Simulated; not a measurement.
# CaDyAs3: from a guess to a relaxed structure, part 2 of 2

Where does this trial cell of CaDyAs3 go when cell and atoms are let free?

DFT PBE, scalar-relativistic, plane waves, PAW; 4f electrons in the core of a trivalent norm-conserving potential. Earlier steps stand in the parts before.

## 4. Relaxation on the finer mesh

The end of the coarse run is made exact in the group found at a tolerance of 0.06 Å and reduced to its primitive cell.

input.yaml reads:

```yaml
crystal:
  lattice:
    - [5.3739294211, 0.0, 0.0]
    - [0.0, 5.3739294211, 0.0]
    - [0.0, 0.0, 5.3739294211]
  atoms:
    - { symbol: Ca, position: [0.0, 0.0, 0.0] }
    - { symbol: Dy, position: [0.5, 0.5, 0.5] }
    - { symbol: As, position: [0.0, 0.5, 0.5] }
    - { symbol: As, position: [0.5, 0.0, 0.5] }
    - { symbol: As, position: [0.5, 0.5, 0.0] }
basis:
  ecutwfc: 630
kpoints:
  mp_grid: { grid: [8, 8, 8] }
hamiltonian:
  xc: pbe
  pseudopotentials:
    kind: paw
    paw: { Dy: "pseudopotentials/pbe/nc/lanthanide_3plus/Dy.nc.paw" }
scf:
  occupations: { method: gaussian, width: 0.1 }
output:
  forces: true
  stress: true
  eigenvalues: true
relax:
  adjacent_minimum: "off"
  f_tol: 0.01
  max_steps: 80
  cell: { stress_tol: 0.05 }
```

On the command line:

```
$ dft run input.yaml --threads 1 --pin off --max-ram 2560MiB --backend cpu --events-out ev --progress --plain --runs-dir out
```

Log, shortened:

```text
Warning: RAYON_NUM_THREADS=1 ignored (pool sized by the plan → 1); use --threads N
Dy: read from a norm-conserving record beside PAW files; such a site has no one-centre terms, and under a hybrid no exact exchange with its core (scaled_semilocal), whatever hamiltonian.pseudopotentials.frozen_core_exchange says
[...]
Pseudopotentials: kind: paw
Pseudopotential: Ca, paw, valence charge 10, recommended cutoff 420 eV (normal), Ca.paw
Pseudopotential: Dy, nc, valence charge 11, recommended cutoff 625.861884 eV (normal), <dir>
Pseudopotential: As, paw, valence charge 15, recommended cutoff 420 eV (normal), As.paw
Functional definition: PBE
[...]
Crystal: 5 atoms, lattice volume = 155.194 Å³
Basis set: ecut = 630 eV, 5497 PW (Γ), exchange–correlation on 90×90×90 points (8 copies of the dense FFT grid, shifted against one another)
[...]
       -0.000000      -0.000000       0.000702
  P = ⅓ Tr σ = 0.0007 GPa (0.007 kbar)
--- Band table (eV; the first three rows and the last of 35) ---
[...]
--- Relaxed structure (2 steps of the walk, 2 accepted, 1 SCFs on fresh bases) ---
  F+E_penalty+E_count = -17567.68729697 eV   max|allowed force component| = 2.596e-29 eV/Å   (the final SCF, on the basis selected at the relaxed cell)
  cell:  # Å, volume = 154.3124 Å³
    - [5.363730921234905, -1.3040150665121908e-34, 1.6049416203226965e-35]
    - [-1.3040150665121908e-34, 5.363730921234905, 0.0]
    - [1.6049416203226965e-35, 0.0, 5.363730921234905]
  atoms:
    - { symbol: Ca, position: [3.7331659353887245e-38, -1.959912116079075e-37, 2.2398995612332277e-37] }
    - { symbol: Dy, position: [0.49999999999999994, 0.49999999999999994, 0.49999999999999994] }
    - { symbol: As, position: [-1.82925130834047e-36, 0.49999999999999994, 0.49999999999999994] }
    - { symbol: As, position: [0.49999999999999994, 9.239585690087051e-37, 0.49999999999999994] }
    - { symbol: As, position: [0.49999999999999994, 0.49999999999999994, -1.0266206322318955e-37] }
```

Wall time 70 s (1 thread of Arm Neoverse V2, shared host); peak memory 0.6 GiB.

Relaxation path:

| step | E - E(step 1) (eV/cell) | largest force component (eV/Å) | pressure (GPa) | volume (Å³) |
| --- | --- | --- | --- | --- |
| 1 | 0.0000 | 0.0000 | -0.23 | 155.19 |
| 2 | -0.0008 | 0.0000 | 0.00 | 154.31 |
| 3 | -0.0006 | 0.0000 | 0.00 | 154.31 |

Step 1 is the start. Step 3 repeats the geometry before it on a plane-wave basis chosen anew for that cell, so its energy need not be comparable with the rows above.

|  | before | after | change |
| --- | --- | --- | --- |
| a (Å) | 5.374 | 5.364 | -0.2 % |
| b (Å) | 5.374 | 5.364 | -0.2 % |
| c (Å) | 5.374 | 5.364 | -0.2 % |
| volume (Å³/atom) | 31.04 | 30.86 | -0.6 % |
| shortest distance (Å) | 2.687 | 2.682 | -0.2 % |
| space group (0.01 Å) | Pm-3m | Pm-3m | same |

Forces and stress were held to the start's 48 operations: a distortion of lower symmetry was not tested.

## 5. A run with other settings

input.yaml reads:

```yaml
crystal:
  lattice:
    - [5.3637309212, 0.0, 0.0]
    - [0.0, 5.3637309212, 0.0]
    - [0.0, 0.0, 5.3637309212]
  atoms:
    - { symbol: Ca, position: [0.0, 0.0, 0.0] }
    - { symbol: Dy, position: [0.5, 0.5, 0.5] }
    - { symbol: As, position: [0.0, 0.5, 0.5] }
    - { symbol: As, position: [0.5, 0.0, 0.5] }
    - { symbol: As, position: [0.5, 0.5, 0.0] }
basis:
  ecutwfc: 630
kpoints:
  mp_grid: { grid: [8, 8, 8] }
hamiltonian:
  xc: pbe
  pseudopotentials:
    kind: paw
    paw: { Dy: "pseudopotentials/pbe/nc/lanthanide_3plus/Dy.nc.paw" }
  hubbard: { sites: [{ species: Dy, l: f, u_eff: -5.0 }] }
scf:
  occupations: { method: gaussian, width: 0.1 }
  max_iter: 100
output:
  forces: true
  eigenvalues: true
  stress: true
```

On the command line:

```
$ dft run input.yaml --threads 1 --pin off --max-ram 2560MiB --backend cpu --events-out ev --progress --plain --runs-dir out
```

Log:

```text
Error: inconsistent input (hamiltonian.hubbard.sites[].l, hamiltonian.hubbard.sites[].shell): hamiltonian.hubbard: the Dy pseudopotential carries no l=3 pseudo-atomic shell — pick an l its table provides
```

Wall time 0.09 s (1 thread of Arm Neoverse V2, shared host); peak memory 0.075 GiB.

## 6. Diagnosis

The program refused the input before any cycle. The line that matters: «inconsistent input (hamiltonian.hubbard.sites[].l, hamiltonian.hubbard.sites[].shell): hamiltonian.hubbard: the Dy pseudopotential carries no l=3 pseudo-atomic shell — pick an l its table provides»

Look at the input: hamiltonian.hubbard.sites is [{species: Dy, l: f, u_eff: -5.0}]. There is no such shell to put a U on.

What to do: delete hamiltonian.hubbard.sites.

## 7. Results

The summary covers parts 1 to 2. Changes of volume or cell count from the first structure of part 1.

| quantity | value |
| --- | --- |
| symmetry at the end (tolerance 0.05 Å) | space group Pm-3m (No. 221) |
| conventional cell | a = 5.364 Å, b = 5.364 Å, c = 5.364 Å, α = 90.00°, β = 90.00°, γ = 90.00° |
| volume | 30.86 Å³/atom |
| energy over the elements | -0.25 eV/atom |
| gap on the mesh | none (metal) |

The space group Pm-3m (No. 221) is kept, and the volume per atom grows by 35.4 % from the first guess. It lies below the elements, which doesn't yet make it stable: competing phases were not computed in this session. No finished test with a distortion of lower symmetry is shown, so the end may be a saddle point. Spin-orbit coupling is left out for Dy. The lanthanide's 4f electrons sit in the core of its potential, so it is trivalent by construction and shows no f bands or moments.
